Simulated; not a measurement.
# Mo2C: the cost of one run

Method: DFT PBE, scalar-relativistic, plane waves, PAW, unless a step names another level.

## 1. The system as given

It takes space group Pbcn (No. 60, orthorhombic). Conventional cell: a = 4.746 Å, b = 6.059 Å, c = 5.222 Å, α = 90.00°, β = 90.00°, γ = 90.00°. Mo (site symmetry 1) is surrounded by 3 C at 2.10 to 2.13 Å. C (site symmetry 2) has 6 Mo at 2.10 to 2.13 Å as nearest neighbours.

Structure file:

```cif
data_structure
_symmetry_space_group_name_H-M 'P 1'
_symmetry_Int_Tables_number 1
_cell_length_a 4.7457
_cell_length_b 6.0587
_cell_length_c 5.2223
_cell_angle_alpha 90.000
_cell_angle_beta 90.000
_cell_angle_gamma 90.000
_cell_volume 150.16
loop_
_atom_site_label
_atom_site_type_symbol
_atom_site_fract_x
_atom_site_fract_y
_atom_site_fract_z
_atom_site_occupancy
Mo1 Mo 0.24632 0.12233 0.07955 1
Mo2 Mo 0.25368 0.37767 0.57955 1
Mo3 Mo 0.74632 0.37767 0.92045 1
Mo4 Mo 0.75368 0.12233 0.42045 1
Mo5 Mo 0.75368 0.87767 0.92045 1
Mo6 Mo 0.74632 0.62233 0.42045 1
Mo7 Mo 0.25368 0.62233 0.07955 1
Mo8 Mo 0.24632 0.87767 0.57955 1
C1 C 0.00000 0.37691 0.25000 1
C2 C 0.50000 0.12309 0.75000 1
C3 C 0.00000 0.62309 0.75000 1
C4 C 0.50000 0.87691 0.25000 1
```

At a tolerance of 0.05 Å it has space group Pbcn (No. 60); it has 12.51 Å³/atom, an uncorrected energy of -0.14 eV/atom over the elements.

## 2. Bands, states and charges

The input, input.yaml:

```yaml
crystal:
  lattice:
    - [4.7456970936, 0.0, 0.0]
    - [0.0, 6.0586977127, 0.0]
    - [0.0, 0.0, 5.222286325]
  atoms:
    - { symbol: Mo, position: [0.2463207136, 0.1223269932, 0.0795508012] }
    - { symbol: Mo, position: [0.2536792864, 0.3776730068, 0.5795508012] }
    - { symbol: Mo, position: [0.7463207136, 0.3776730068, 0.9204491988] }
    - { symbol: Mo, position: [0.7536792864, 0.1223269932, 0.4204491988] }
    - { symbol: Mo, position: [0.7536792864, 0.8776730068, 0.9204491988] }
    - { symbol: Mo, position: [0.7463207136, 0.6223269932, 0.4204491988] }
    - { symbol: Mo, position: [0.2536792864, 0.6223269932, 0.0795508012] }
    - { symbol: Mo, position: [0.2463207136, 0.8776730068, 0.5795508012] }
    - { symbol: C, position: [0.0, 0.3769085541, 0.25] }
    - { symbol: C, position: [0.5, 0.1230914459, 0.75] }
    - { symbol: C, position: [0.0, 0.6230914459, 0.75] }
    - { symbol: C, position: [0.5, 0.8769085541, 0.25] }
basis:
  ecutwfc: 420
kpoints:
  mp_grid: { grid: [8, 6, 8] }
  band_path:
    path:
      - [[0.0, 0.0, 0.0], [0.5, 0.0, 0.0], [0.5, 0.5, 0.0], [0.0, 0.5, 0.0], [0.0, 0.0, 0.0], [0.0, 0.0, 0.5], [0.5, 0.0, 0.5], [0.5, 0.5, 0.5], [0.0, 0.5, 0.5], [0.0, 0.0, 0.5]]
      - [[0.5, 0.0, 0.0], [0.5, 0.0, 0.5]]
      - [[0.0, 0.5, 0.0], [0.0, 0.5, 0.5]]
      - [[0.5, 0.5, 0.0], [0.5, 0.5, 0.5]]
    npoints: 10
hamiltonian:
  xc: pbe
scf:
  occupations: { method: gaussian, width: 0.1 }
  n_extra_bands: 30
output:
  forces: true
  stress: true
  eigenvalues: true
  populations: true
  dos: { projected: true, de: 0.02, nscf_kmesh: { grid: [10, 8, 10] } }
  bader: false
```

On the command line:

```bash
dft run input.yaml --threads 1 --pin off --max-ram 2560MiB --backend cpu --events-out ev --progress --plain --runs-dir out
```

Q: Estimate wall time and peak memory on 1 thread of Intel Xeon Platinum 8259CL at 2.50GHz (Skylake/Cascade Lake), shared host.

About 3.8 min, with a peak of 1.7 GiB.
